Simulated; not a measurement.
# GeHO (quartet): inputs that go wrong at angle O2–Ge1–H3 = 180.0°

4 inputs are run for GeHO (quartet) as typed; the log has to tell whether the result can be used and what must change.

Computed with an electronic-structure code, Gaussian basis. Level: the settings change from run to run.

## Step 1: What is computed

The geometry derives from a PBE0/def2-TZVP stationary point (not a proven minimum). One angle is set to the value named; bond lengths are kept. No spin-orbit coupling is included. The filled d shell of Ge may be among the frozen orbitals whatever the setting's name suggests; the logs give the count.

3 atoms, charge 0, spin multiplicity 4.

Atoms are counted from 1 here; the program's logs count them from 0.

Bond lengths: Ge1–O2 1.855 Å, Ge1–H3 1.563 Å. Angles: O2–Ge1–H3 180.0°.

As a file:

```
Ge    0.00000    0.00000    0.09749
O     0.00000    0.00000   -1.75760
H     0.00000    0.00000    1.66011
```

## Step 2: Attempt 1

in.yaml

```yaml
crystal:
  periodic: [false, false, false]
  atoms:
    - {symbol: Ge, position_ang: [0.000000, 0.000000, 0.097486]}
    - {symbol: O, position_ang: [0.000000, 0.000000, -1.757600]}
    - {symbol: H, position_ang: [0.000000, 0.000000, 1.660114]}
basis:
  gaussian: {orbitals: STO-3G, point_charges: [{charge: -1.00, position_ang: [3.330, -0.497, 0.497]}]}
magnetization: {spin_polarized: true, initial_magnetization: 4}
correlation: {method: bccd_t, electrons: valence}
```

Started as:

```sh
> dft run in.yaml --threads 1 --pin off --events-out ev --progress --plain --max-ram 2393MiB
```

Standard output:

```text
Error: a molecule whose nuclei and cores have a total charge of 41 cannot have a net charge of 0 together with 4 unpaired electrons
```

Run time: 0.03 s. Hardware: 1 thread of Arm Neoverse V1, shared host.

Diagnosis: The run was refused. The number of unpaired electrons doesn't fit the electron count. To mend it, make charge and initial_magnetization agree. The input holds other settings too (beside a point charge).

## Step 3: Attempt 2

in.yaml

```yaml
crystal:
  periodic: [false, false, false]
  atoms:
    - {symbol: Ge, position_ang: [0.000000, 0.000000, 0.097486]}
    - {symbol: O, position_ang: [0.000000, 0.000000, -1.757600]}
    - {symbol: H, position_ang: [0.000000, 0.000000, 1.660114]}
basis:
  gaussian: {orbitals: def2-SVP}
magnetization: {spin_polarized: false, initial_magnetization: 3}
correlation: {method: sc_nevpt2, electrons: outside_noble_gas, active_space: {window: {electrons: 5, orbitals: 5}, states: [{multiplicity: 4, weights: []}]}}
```

Same command.

Standard output:

```text
Error: set 0 has no weights, but each of its states needs one positive weight
```

Run time: 0.03 s. Hardware: 1 thread of Arm Neoverse V1, shared host.

What is wrong: The run was refused. The states' weights or spin are impossible. To mend it, give positive weights and a multiplicity that fits. 

## Step 4: Attempt 3

in.yaml

```yaml
crystal:
  periodic: [false, false, false]
  atoms:
    - {symbol: Ge, position_ang: [0.000000, 0.000000, 0.097486]}
    - {symbol: O, position_ang: [0.000000, 0.000000, -1.757600]}
    - {symbol: H, position_ang: [0.000000, 0.000000, 1.660114]}
basis:
  gaussian: {orbitals: 6-31G}
magnetization: {spin_polarized: false, initial_magnetization: 3}
correlation: {active_space: {ras: {orbitals: [4, 3, 18], electrons: 8, max_holes: 2, max_particles: 2}, fixed_orbitals: true}}
scf: {lower_state_search: light}
output: {forces: true}
```

The command is unchanged.

Standard output:

```text
Functional definition: HF
  name "HF"
  cite "Fock, Z. Phys. 61, 126 (1930) doi:10.1007/BF01340294"
  parent pbe
  exchange = exact_x
  correlation = 0
358 factors; integrals over basis functions are off by at most 5.3e-4 eV
mean field evaluation 1: about -58510.9710 eV, gradient 1.3e1 eV
mean field evaluation 2: about -58510.9762 eV, gradient 1.3e1 eV
mean field evaluation 4: about -58511.7555 eV, gradient 2.5e0 eV
mean field evaluation 8: about -58511.7836 eV, gradient 5.2e-3 eV
mean field evaluation 16: about -58511.7836 eV, gradient 2.6e-3 eV
mean field evaluation 32: about -58512.0566 eV, gradient 2.2e-6 eV
mean field evaluation 64: about -58512.0566 eV, gradient 9.7e-4 eV
mean field evaluation 96: about -58511.7832 eV, gradient 1.3e-1 eV
mean field evaluation 128: about -58508.5646 eV, gradient 1.9e0 eV
mean field evaluation 160: about -58511.9494 eV, gradient 2.2e0 eV
mean field evaluation 192: about -58511.0783 eV, gradient 8.8e-1 eV
mean field evaluation 224: about -58511.7836 eV, gradient 7.0e-4 eV
mean field -58512.05658669 eV, -2150.2784186645 hartree, gradient 2.1e-6 eV, S^2 3.750000; 18 other end points of the search recorded, 0 dependent functions left out
reference -58512.05658669 eV, -2150.2784186645 hartree; 22, 19 occupied and 18, 21 virtual orbitals, 358 factors
Error: 8 electrons in 25 orbitals form no window around the highest filled level of the reference
```

Run time: 2.7 s. Hardware: 1 thread of Arm Neoverse V1, shared host.

Diagnosis: The run stopped with an error. The electron count of the restricted space is wrong. Cure: count the correlated electrons again.

## Step 5: Attempt 4

in.yaml

```yaml
crystal:
  periodic: [false, false, false]
  atoms:
    - {symbol: Ge, position_ang: [0.000000, 0.000000, 0.097486]}
    - {symbol: O, position_ang: [0.000000, 0.000000, -1.757600]}
    - {symbol: H, position_ang: [0.000000, 0.000000, 1.660114]}
basis:
  gaussian: {orbitals: STO-3G}
magnetization: {spin_polarized: false, initial_magnetization: 3}
hamiltonian: {xc: {name: B3LYP}}
correlation: {method: ccsdtq, electrons: valence}
output: {forces: true}
```

Launched as before.

Standard output:

```text
Functional definition: B3LYP
  name "B3LYP"
  cite "Stephens, Devlin, Chabalowski & Frisch, J. Phys. Chem. 98, 11623 (1994) doi:10.1021/j100096a001"
  cite "Becke, Phys. Rev. A 38, 3098 (1988) doi:10.1103/PhysRevA.38.3098"
  cite "Lee, Yang & Parr, Phys. Rev. B 37, 785 (1988) doi:10.1103/PhysRevB.37.785"
  cite "Vosko, Wilk & Nusair, Can. J. Phys. 58, 1200 (1980) doi:10.1139/p80-159"
  parameter a0 = 0.2
  parameter ax = 0.72
  parameter ac = 0.81
  exchange = (1 - a0 - ax)*slater_x + ax*b88_x + a0*exact_x
  correlation = (1 - ac)*vwn_rpa_c + ac*lyp_c
310 factors; integrals over basis functions are off by at most 5.6e-8 eV
mean field evaluation 1: about -57753.2933 eV, gradient 2.2e2 eV
mean field evaluation 2: about -57753.3131 eV, gradient 2.2e2 eV
mean field evaluation 4: about -57830.8222 eV, gradient 4.2e1 eV
mean field evaluation 8: about -57830.8222 eV, gradient 4.2e1 eV
mean field evaluation 16: about -57889.8594 eV, gradient 7.0e0 eV
mean field evaluation 32: about -57880.2012 eV, gradient 2.9e1 eV
mean field evaluation 64: about -57886.8928 eV, gradient 3.0e1 eV
mean field evaluation 96: about -57894.0581 eV, gradient 7.5e-1 eV
mean field evaluation 128: about -57893.8474 eV, gradient 1.2e0 eV
mean field evaluation 160: about -57874.1124 eV, gradient 2.7e1 eV
mean field evaluation 192: about -57886.6148 eV, gradient 6.5e0 eV
mean field -57894.07128942 eV, -2127.5678778752 hartree, gradient 2.0e-6 eV, S^2 3.750000; 13 other end points of the search recorded, 0 dependent functions left out
mean field evaluation 224: about -57850.3552 eV, gradient 2.0e-4 eV
mean field evaluation 256: about -57850.3552 eV, gradient 3.8e-2 eV
10 core orbitals not correlated: weight in the atoms' cores, before any rotation towards them, 0.999 or more for the frozen orbitals, at most 0.000 for the correlated occupied ones
reference -57849.13929099 eV, -2125.9166573890 hartree; 12, 9 occupied and 2, 5 virtual orbitals, 310 factors
```

Wall time 2.4 min (1 thread of Arm Neoverse V1, shared host).

Diagnosis: The run was cut at its time limit. It needs more time than it was given. Cure: a longer limit or a lower level.

## Step 6: How the runs ended

| attempt | level | ended | cause | time |
| --- | --- | --- | --- | --- |
| 1 | BCCD(T) on UHF/STO-3G | refused | the number of unpaired electrons doesn't fit the electron count | 0.03 s |
| 2 | NEVPT2(5,5)/def2-SVP | refused | the states' weights or spin are impossible | 0.03 s |
| 3 | CISD/6-31G | stopped by an error | the electron count of the restricted space is wrong | 2.7 s |
| 4 | CCSDTQ/STO-3G | cut at its time limit | it needs more time than it was given | 2.4 min |

2 refused, 1 stopped by an error, 1 cut at its time limit.
